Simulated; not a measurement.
**Te: stress in a strained cell**

Te is deformed so: zz strain of +1 %. What stress and forces result, by LAPW, PAW and all-electron datasets made for the crystal?

Computed with an electronic-structure code (DFT LDA, scalar-relativistic, unless a step's input says otherwise).

### 1 The structure to begin with

The structure is trigonal, space group P3_121 (No. 152). The conventional cell has a = 4.458 Å, b = 4.458 Å, c = 5.925 Å, α = 90.00°, β = 90.00°, γ = 120.00°. Te (site symmetry 2) is surrounded by 2 Te at 2.79 Å.

As a file:

```cif
data_structure
_symmetry_space_group_name_H-M 'P3_121'
_symmetry_Int_Tables_number 152
_cell_length_a 4.4580
_cell_length_b 4.4580
_cell_length_c 5.9250
_cell_angle_alpha 90.000
_cell_angle_beta 90.000
_cell_angle_gamma 120.000
_cell_volume 101.98
loop_
_atom_site_label
_atom_site_type_symbol
_atom_site_symmetry_multiplicity
_atom_site_Wyckoff_symbol
_atom_site_fract_x
_atom_site_fract_y
_atom_site_fract_z
_atom_site_occupancy
Te1 Te 3 a 0.74500 0.00000 0.33333 1
```

The file gives the conventional cell by its symmetry; the runs use the cell typed in the input.

Atoms are numbered in the order of the input: Te1, Te2, Te3.

### 2 After the deformation

Space group P3_121 before, P3_121 after.

### 3 LAPW, all electrons

input.yaml

```yaml
crystal:
  lattice:
    - [4.4579994587, 0.0, 0.0]
    - [-2.2289997294, 3.8607407813, 0.0]
    - [0.0, 0.0, 5.98425]
  atoms:
    - { symbol: Te, position: [0.745, 0.0, 0.3333333333] }
    - { symbol: Te, position: [0.0, 0.745, 0.6666666667] }
    - { symbol: Te, position: [0.255, 0.255, 0.0] }
kpoints:
  mp_grid: { grid: [9, 9, 6] }
  band_path:
    path:
      - [0.0, 0.0, 0.0]
      - [0.5, 0.0, 0.0]
      - [0.3333333333, 0.3333333333, 0.0]
      - [0.0, 0.0, 0.0]
      - [0.0, 0.0, 0.5]
      - [0.5, 0.0, 0.5]
      - [0.3333333333, 0.3333333333, 0.5]
      - [0.0, 0.0, 0.5]
      - [0.5, 0.0, 0.5]
    npoints: 5
scf:
  occupations: { method: fermi_dirac, width: 0.08 }
hamiltonian:
  xc: lda
  pseudopotentials: { kind: all_electron, lapw: { basis_error: 0.0005 } }
output:
  forces: true
  stress: true
  eigenvalues: true
```

Run with:

```
$ dft run input.yaml --threads 1 --pin off --max-ram 4096MiB --backend cpu --events-out ev --progress --plain --runs-dir out
```

The log of the run (excerpt; [...] marks lines left out):

```text
LAPW: plane waves up to 8.403 Å⁻¹, error target 5.0e-4 eV per atom; small_component_spin mean_spin; Te in spheres of 1.401 Å, 24 of its electrons in bands, Dirac shells []
[...]
Pseudopotentials: kind: all_electron
Pseudopotential: Te, LAPW, valence charge 24, Koelling and Harmon's equation, gaussian nucleus
Functional definition: SPW92
[...]
Crystal: 3 atoms, lattice volume = 102.996 Å³
Basis set: ecut = 268.9961334746605 eV, 995 PW (Γ), exchange–correlation at level 2
Bands: 44, of which v1, the nominal top of the filled ones, is band 36 counted from 1 (35 counted from 0)
Symmetry: 6 space group operations
Space group: P3121 (ITA 152), of the structure as read, at distance tolerance 4.7e-5 Å
k-points: 62 of 486 (time reversal used)
[...]
SCF iter   1: F=—  HF=-554195.274040 eV  |F-HF|=—  |Δ(HF+E_count)|=         —  Δρ=1.26e-2  dr2=1.24e-1  ethr=1.72e-4  ⟨swp⟩=3.0  Hψ=17956  notcnv=0
[...]
the basis was enlarged: its passes take 526.8 KiB over the memory plan, 1 of 1 planned eigensolver slots
[...]
SCF iter   8: F=-554195.221509 eV  HF=-554195.221509 eV  |F-HF|=2.33e-10  |Δ(HF+E_count)|=   1.27e-7  Δρ=3.15e-6  dr2=1.45e-8  ethr=1.47e-10  ⟨swp⟩=2.0  Hψ=7959  notcnv=0
[...]
NSCF: frozen V_eff on 41 k-points
SCF converged after 8 iterations
Free energy (F): -554195.221509 eV
[...]
E sigma→0 (E₀):  -554195.220310 eV
Entropy (-TS):   -0.002399 eV (-0.800 meV/atom)
Fermi energy:    10.320647 eV
[...]
--- Forces (eV/Å), atoms counted from 1 ---
  atom   1  Te    -0.39577837    -0.00000000    -0.00000000
  atom   2  Te     0.19788919    -0.34275413     0.00000000
  atom   3  Te     0.19788919     0.34275413    -0.00000000
[...]
--- Stress (GPa, compression-positive) ---
       -0.963028      -0.000000       0.000000
        0.000000      -0.963028      -0.000000
        0.000000      -0.000000      -0.967468
  P = ⅓ Tr σ = -0.9645 GPa (-9.645 kbar)
--- Band table (eV; the first three rows and the last of 62) ---
[...]
```

Run time: 74 s. Hardware: 1 thread of Intel Xeon Platinum 8488C (Sapphire Rapids), shared host; peak memory 0.56 GiB.

Result: pressure -0.96 GPa; gap 0.06 eV, direct at H; largest force 0.396 eV/Å.

### 4 Frozen-core PAW

input.yaml

```yaml
crystal:
  lattice:
    - [4.4579994587, 0.0, 0.0]
    - [-2.2289997294, 3.8607407813, 0.0]
    - [0.0, 0.0, 5.98425]
  atoms:
    - { symbol: Te, position: [0.745, 0.0, 0.3333333333] }
    - { symbol: Te, position: [0.0, 0.745, 0.6666666667] }
    - { symbol: Te, position: [0.255, 0.255, 0.0] }
kpoints:
  mp_grid: { grid: [9, 9, 6] }
scf:
  occupations: { method: fermi_dirac, width: 0.08 }
hamiltonian:
  xc: lda
  pseudopotentials: { kind: paw }
output:
  forces: true
  stress: true
  eigenvalues: true
  efg: { contact_densities: true }
  write_density: true
  write_potential: true
  elf: true
  volumetric_format: npy
```

Run with:

```
$ dft run input.yaml --threads 1 --pin off --max-ram 4096MiB --backend cpu --events-out ev --progress --plain --runs-dir out
```

The log of the run (excerpt; [...] marks lines left out):

```text
Te: output.efg is read without spin–orbit coupling, which moves field gradients at and beside such atoms by some per cent and up to a factor of two; PAW files take it under magnetization.noncollinear and magnetization.spin_orbit
[...]
Pseudopotentials: kind: paw
Pseudopotential: Te, paw, valence charge 16, recommended cutoff 420 eV (normal)
[... 1 set-up line as earlier in the session ...]
[...]
Crystal: 3 atoms, lattice volume = 102.996 Å³
Basis set: ecut = 420 eV, 2041 PW (Γ)
Bands: 29, of which v1, the nominal top of the filled ones, is band 24 counted from 1 (23 counted from 0)
[... 2 set-up lines as earlier in the session ...]
k-points: 62 of 486 (time reversal used)
[...]
SCF iter   1: F=—  HF=-20481.485692 eV  |F-HF|=—  |Δ(HF+E_count)|=         —  Δρ=4.23e-3  dr2=6.63e-3  ethr=1.77e-3  ⟨swp⟩=7.1  Hψ=8309  notcnv=0
[...]
  atom   1  Te    -0.39661832    -0.00000000    -0.00000000
  atom   2  Te     0.19830916    -0.34348154     0.00000000
  atom   3  Te     0.19830916     0.34348154    -0.00000000
[...]
--- Stress (GPa, compression-positive) ---
       -0.981729       0.000000       0.000000
       -0.000000      -0.981729      -0.000000
        0.000000      -0.000000      -0.987266
  P = ⅓ Tr σ = -0.9836 GPa (-9.836 kbar)
--- PAW observables at the nuclei: V_zz in 10²¹ V/m², potentials from the cell's mean, atoms counted from 1 ---
  atom   1  Te V_zz =   -58.132259   η = 0.3699   by run symmetry: allowed
            electrostatic potential = -8646.745610 V   contact ρ = 1463006.205923 e/Å³
  atom   2  Te V_zz =   -58.132259   η = 0.3699   by run symmetry: allowed
            electrostatic potential = -8646.745610 V   contact ρ = 1463006.205924 e/Å³
  atom   3  Te V_zz =   -58.132259   η = 0.3699   by run symmetry: allowed
            electrostatic potential = -8646.745610 V   contact ρ = 1463006.205924 e/Å³
--- Band table (eV; the first three rows and the last of 62) ---
[...]
```

It took 13 s on 1 thread of Intel Xeon Platinum 8488C (Sapphire Rapids), shared host; peak memory 0.49 GiB.

Read from it: pressure -0.98 GPa; largest force 0.397 eV/Å; Vzz Te1 -58.1 (η = 0.37) (10²¹ V/m²).

Density in a lattice plane of the grid's cell (edges 4.46 and 5.98 Å, at 0.000 of the third edge), which holds Te.

Ten even steps from '0' (0.02 e/Å³) to '9' (15.16 e/Å³):
```
000000000000000000
000000000000000000
000000000000000000
000000000000000000
000000000000000000
000000000000000000
000000000000000000
000000000000000000
000000000000000000
000000000000000000
000000000000111000
000000000001355310
000000000002699520
000000000002699510
000000000000243200
000000000000000000
000000000000000000
000000000000000000
000000000000000000
000000000000000000
```
Columns run along the first of these edges and rows up along the second, over one cell in 18 and 20 even steps from the bottom left corner. Atoms in the plane (fractional): Te at (0.74, 0.33).

ELF in the same plane.

Ten even steps from ' ' (0.01) to '@' (0.70):
```
********##%%%%##==::        ::--++**
############**++--..        ..--++**
%%%%%%%%##**++--::          ..--++**
##%%%%%%####++--::          ..--++**
##############++--..        ..--++**
********##%%@@%%++::      ..::--++**
******####@@@@%%++::    ....::==++**
******##%%@@@@##--....::--====++****
######%%@@@@%%++::::==++******######
%%####%%%%##==::--++######****####%%
##**++++==--::::++######**====++**##
****==::......--##%%##++::    ::++**
**++--..    ..==%%%%##--        --++
**++--..    ..==##%%##==        --++
##**==--::....--**%%##**--::::--++**
####****++==::::==######**********##
%%####%%%%%%**--::==**######**####%%
######%%@@@@@@++--::--==++******####
******##%%@@@@%%==::....::----==****
********##%%@@%%++::      ..::==++**
```
Columns run along the first of these edges and rows up along the second, over one cell in 18 and 20 even steps from the bottom left corner. Atoms in the plane (fractional): Te at (0.74, 0.33).

Both are smooth fields of the valence electrons: close to the nuclei they are not physical.

Outside the cores ELF peaks at 0.76 beside Te, off the lines to its neighbours, 1.3 Å from Te; 0.63 on the Te–Te line, 1.4 Å from Te.

### 5 Datasets made for this crystal

Changes to input.yaml since step 4:

```diff
@@ -15,3 +15,3 @@
   xc: lda
-  pseudopotentials: { kind: paw }
+  pseudopotentials: { kind: all_electron, datasets: crystal }
 output:
@@ -21,5 +21 @@
   efg: { contact_densities: true }
-  write_density: true
-  write_potential: true
-  elf: true
-  volumetric_format: npy
```

Run with:

```
$ dft run input.yaml --threads 1 --pin off --max-ram 4096MiB --backend cpu --events-out ev --progress --plain --runs-dir out
```

The log of the run:

```text
hamiltonian.pseudopotentials.datasets: crystal makes datasets for this crystal and solves the spheres of its atoms anew in each pass: cutoff 140.0 eV, the density's 700.0 eV; for an error of 0.50 meV an atom under PBE, 1.5 meV for the cell; an energy difference from a run of another recipe may be off by several times the error for the cell, under r2SCAN by more, where some 0.1 meV an atom stays at smaller errors; Te in spheres of 1.376 Å, 6 of its electrons in bands, 10 on its site; only band paths and densities of states list, in semicore columns, the levels of the semicore shells that are solved separately: 4d of Te
Te: output.efg is read without spin–orbit coupling, which moves field gradients at and beside such atoms by some per cent and up to a factor of two; PAW files take it under magnetization.noncollinear and magnetization.spin_orbit
Engine: dft
[... 1 set-up line as earlier in the session ...]
Pseudopotential: Te, paw, valence charge 16, recommended cutoff 140 eV (normal), Koelling and Harmon's equation, gaussian nucleus
[... 1 set-up line as earlier in the session ...]
  exchange = slater_x
  correlation = pw_c
Crystal: 3 atoms, lattice volume = 102.996 Å³
Basis set: ecut = 140 eV, 413 PW (Γ)
Bands: 13, of which v1, the nominal top of the filled ones, is band 9 counted from 1 (8 counted from 0)
[... 2 set-up lines as earlier in the session ...]
k-points: 62 of 486 (time reversal used)
Non-local potential: Te, projectors of the file, l = 0: 1, l = 1: 1
PAW form: soft (Blöchl's): semilocal exchange-correlation on the pseudo side does not see the compensation charge
PAW one-centre angular grid: Te, 110 points (default); XC on its mesh's 1857 points in the sphere
Initial density: superposition of atomic densities (neutral atoms: chi_scale 0, normalization atom)
Initial wavefunctions: pseudopotential atomic-orbital guess
Functional: x = slater, c = lda
iter 1 solved again at ethr=1.05e-3 eV; its pass at ethr=1.00e-1 eV (dr2=1.90e-1 eV) is discarded
SCF iter   1: F=—  HF=-554195.298766 eV  |F-HF|=—  |Δ(HF+E_count)|=         —  Δρ=1.56e-2  dr2=1.88e-1  ethr=1.05e-3  ⟨swp⟩=5.5  Hψ=5703  notcnv=0
preconditioner: auto → Resta (q_TF=auto, 2.040 Å⁻¹)  ε∞=4.7  [insulator: Δε(μ)=0.573 eV  Ē_g=8.086 eV  σ=0.080 eV  W_gap=0.51  n_scr=20 (ndim 8)  ℏωp=15.5 eV  f_vac=0.000  D(μ)=0.08/eV (n_scr^D=0)  ε∞_Penn≈4.7]
SCF iter   2: F=—  HF=-554195.239584 eV  |F-HF|=—  |Δ(HF+E_count)|=   5.92e-2  Δρ=8.11e-3  dr2=5.09e-2  ethr=1.05e-3  ⟨swp⟩=2.0  Hψ=1456  notcnv=0  defer=1
iter 3 solved again at ethr=3.86e-6 eV; its pass at ethr=2.83e-4 eV (dr2=6.95e-4 eV) is discarded
SCF iter   3: F=—  HF=-554195.222054 eV  |F-HF|=—  |Δ(HF+E_count)|=   1.75e-2  Δρ=9.83e-4  dr2=7.07e-4  ethr=3.86e-6  ⟨swp⟩=3.1  Hψ=3961  notcnv=0  defer=2
SCF iter   4: F=—  HF=-554195.221957 eV  |F-HF|=—  |Δ(HF+E_count)|=   9.68e-5  Δρ=3.45e-4  dr2=1.03e-4  ethr=3.86e-6  ⟨swp⟩=2.0  Hψ=1398  notcnv=0
SCF iter   5: F=—  HF=-554195.221976 eV  |F-HF|=—  |Δ(HF+E_count)|=   1.89e-5  Δρ=1.52e-4  dr2=2.36e-5  ethr=5.72e-7  ⟨swp⟩=2.2  Hψ=1398  notcnv=0
SCF iter   6: F=—  HF=-554195.221965 eV  |F-HF|=—  |Δ(HF+E_count)|=   1.09e-5  Δρ=2.07e-5  dr2=6.42e-7  ethr=1.31e-7  ⟨swp⟩=2.0  Hψ=1388  notcnv=0
SCF iter   7: F=-554195.221965 eV  HF=-554195.221965 eV  |F-HF|=2.21e-9  |Δ(HF+E_count)|=   2.82e-7  Δρ=4.74e-6  dr2=3.11e-8  ethr=3.57e-9  ⟨swp⟩=3.2  Hψ=1770  notcnv=0
SCF 1 converged in 7 iterations: F = -554195.221957 eV  dr2 = 3.11e-8
  Residual-converged pass: ⟨swp⟩=3.8  Hψ=2001  notcnv=0  max |occ|·‖R‖ = 6.4e-6 eV (tolerance 6.5e-6 eV)  dr2=3.30e-8  dr2_onsite=1.86e-8  max |Δocc| = 5.2e-8
SCF converged after 7 iterations
Free energy (F): -554195.221957 eV
Harris-Foulkes:  -554195.221957 eV  (|F-HF|=2.21e-9)
Internal energy: -554195.219558 eV  (E = F + TS)
E sigma→0 (E₀):  -554195.220758 eV
Entropy (-TS):   -0.002399 eV (-0.800 meV/atom)
Past the cutoff: the bands carry plane waves up to 1.75 times it, of which those up to 1.5 times it add -0.000688 eV an atom, each by itself; the spheres take 0.000129 eV an atom off the energy for waves past 1.75 times it
By the cutoff:   a pressure is off by up to 0.005 GPa (1.2 times the spheres' own share and the shells' term, over an atom's volume, and 0.004 GPa: a bound that held against runs at twice the plane waves)
Past the cutoffs: a stress includes 0.0009 GPa for waves and charges beyond them, in addition to the slope of what the spheres take
In the spheres:  the bands' charges fall short by 4.9e-7 e at most (sound up to 1e-3), those of shells solved beside the bands by 2.7e-7 e (sound up to 5e-4)
Fermi energy:    10.320689 eV
--- Per-component energies (eV) ---
  The terms above E_closure are by the made datasets' own strengths, without shells solved beside the bands.
--- Forces (eV/Å), atoms counted from 1 ---
  atom   1  Te    -0.39615241    -0.00000000     0.00000000
  atom   2  Te     0.19807621    -0.34307805    -0.00000000
  atom   3  Te     0.19807621     0.34307805    -0.00000000
  max |Σ_I F_I| component: 8.33e-17 eV/Å
--- Stress (GPa, compression-positive) ---
       -0.964297      -0.000000       0.000000
       -0.000000      -0.964297      -0.000000
        0.000000      -0.000000      -0.968131
  P = ⅓ Tr σ = -0.9656 GPa (-9.656 kbar)
  It holds what live shells' own plane waves past their cutoff add
--- PAW observables at the nuclei: V_zz in 10²¹ V/m², potentials from the cell's mean, atoms counted from 1 ---
  atom   1  Te V_zz =   -58.290528   η = 0.3683   by run symmetry: allowed
            electrostatic potential = -8642.560623 V   contact ρ = 1462811.142250 e/Å³
  atom   2  Te V_zz =   -58.290528   η = 0.3683   by run symmetry: allowed
            electrostatic potential = -8642.560623 V   contact ρ = 1462811.142217 e/Å³
  atom   3  Te V_zz =   -58.290528   η = 0.3683   by run symmetry: allowed
            electrostatic potential = -8642.560623 V   contact ρ = 1462811.142217 e/Å³
--- Band table (eV; the first three rows and the last of 62) ---
  k-point 0: bands = ["-3.4644", "-0.1669", "-0.1669", "7.2148", "7.3934", "7.3934", "8.6587", "8.6587", "9.6638", "11.2723", "11.2723", "12.0090", "15.1543"]
  k-point 1: bands = ["-3.3645", "-1.0957", "0.7927", "6.8882", "7.2775", "7.7078", "8.6988", "8.7453", "9.6119", "11.1331", "11.1518", "11.7567", "14.9173"]
  k-point 2: bands = ["-3.0670", "-1.9138", "1.6154", "6.3387", "7.4444", "7.7750", "8.8697", "8.9057", "9.4529", "10.9312", "10.9570", "11.2929", "14.5046"]
  k-point 61: bands = ["-1.7558", "-1.7558", "0.3348", "5.0569", "5.3616", "5.3616", "9.0667", "10.2030", "10.2030", "10.2608", "11.8115", "11.8115", "16.0710"]
  guard bands above this table: 0 of the run's 13 bands, where the rule asks 2: the bands that hold charge and the lowest empty level above them stay in the table. A level can be missing at the table's top as with no guard band: raise scf.n_extra_bands
```

Wall time 9.4 s (1 thread of Intel Xeon Platinum 8488C (Sapphire Rapids), shared host); peak memory 0.59 GiB.

This run gives: pressure -0.97 GPa; largest force 0.396 eV/Å; Vzz Te1 -58.3 (η = 0.37) (10²¹ V/m²).

### 6 Stress and forces compared

Stress (GPa, compression positive):

| method | xx | yy | zz | yz | xz | xy |
| --- | --- | --- | --- | --- | --- | --- |
| LAPW | -0.96 | -0.96 | -0.97 | 0.00 | 0.00 | 0.00 |
| PAW | -0.98 | -0.98 | -0.99 | 0.00 | 0.00 | 0.00 |
| crystal datasets | -0.96 | -0.96 | -0.97 | 0.00 | 0.00 | 0.00 |

Forces (eV/Å):

| atom | LAPW x | LAPW y | LAPW z | PAW x | PAW y | PAW z | crystal datasets x | crystal datasets y | crystal datasets z |
| --- | --- | --- | --- | --- | --- | --- | --- | --- | --- |
| Te1 | -0.396 | 0.000 | 0.000 | -0.397 | 0.000 | 0.000 | -0.396 | 0.000 | 0.000 |
| Te2 | 0.198 | -0.343 | 0.000 | 0.198 | -0.343 | 0.000 | 0.198 | -0.343 | 0.000 |
| Te3 | 0.198 | 0.343 | 0.000 | 0.198 | 0.343 | 0.000 | 0.198 | 0.343 | 0.000 |

| method | pressure (GPa) | gap on the k mesh (eV) | largest force (eV/Å) | Vzz Te1 (10²¹ V/m²) | SCF cycles, by the record's count |
| --- | --- | --- | --- | --- | --- |
| LAPW | -0.96 | 0.06 | 0.396 | – | 8 |
| PAW | -0.98 | – | 0.397 | -58.13 | 7 |
| crystal datasets | -0.97 | – | 0.396 | -58.29 | 7 |

### 7 What came out

| quantity | value |
| --- | --- |
| pressure | LAPW -0.96, PAW -0.98, crystal datasets -0.97 GPa |
| largest shear or deviatoric stress (LAPW) | 0.00 GPa |

What this shows: The largest part of the stress beyond the pressure is 0.00 GPa in size, in the zz component; the atoms are carried along and not relaxed. No run of the undeformed cell stands beside it, so pressure and stress hold what the given cell had before the change, as far as its symmetry allows. PAW: stress within 0.02 GPa of LAPW, forces within 1 meV/Å. Crystal datasets: stress within 0.01 GPa of LAPW, forces within 1 meV/Å. Spin-orbit coupling is left out, though the cell holds Te; in elements this heavy it can shift bands and gaps by tenths of an eV.
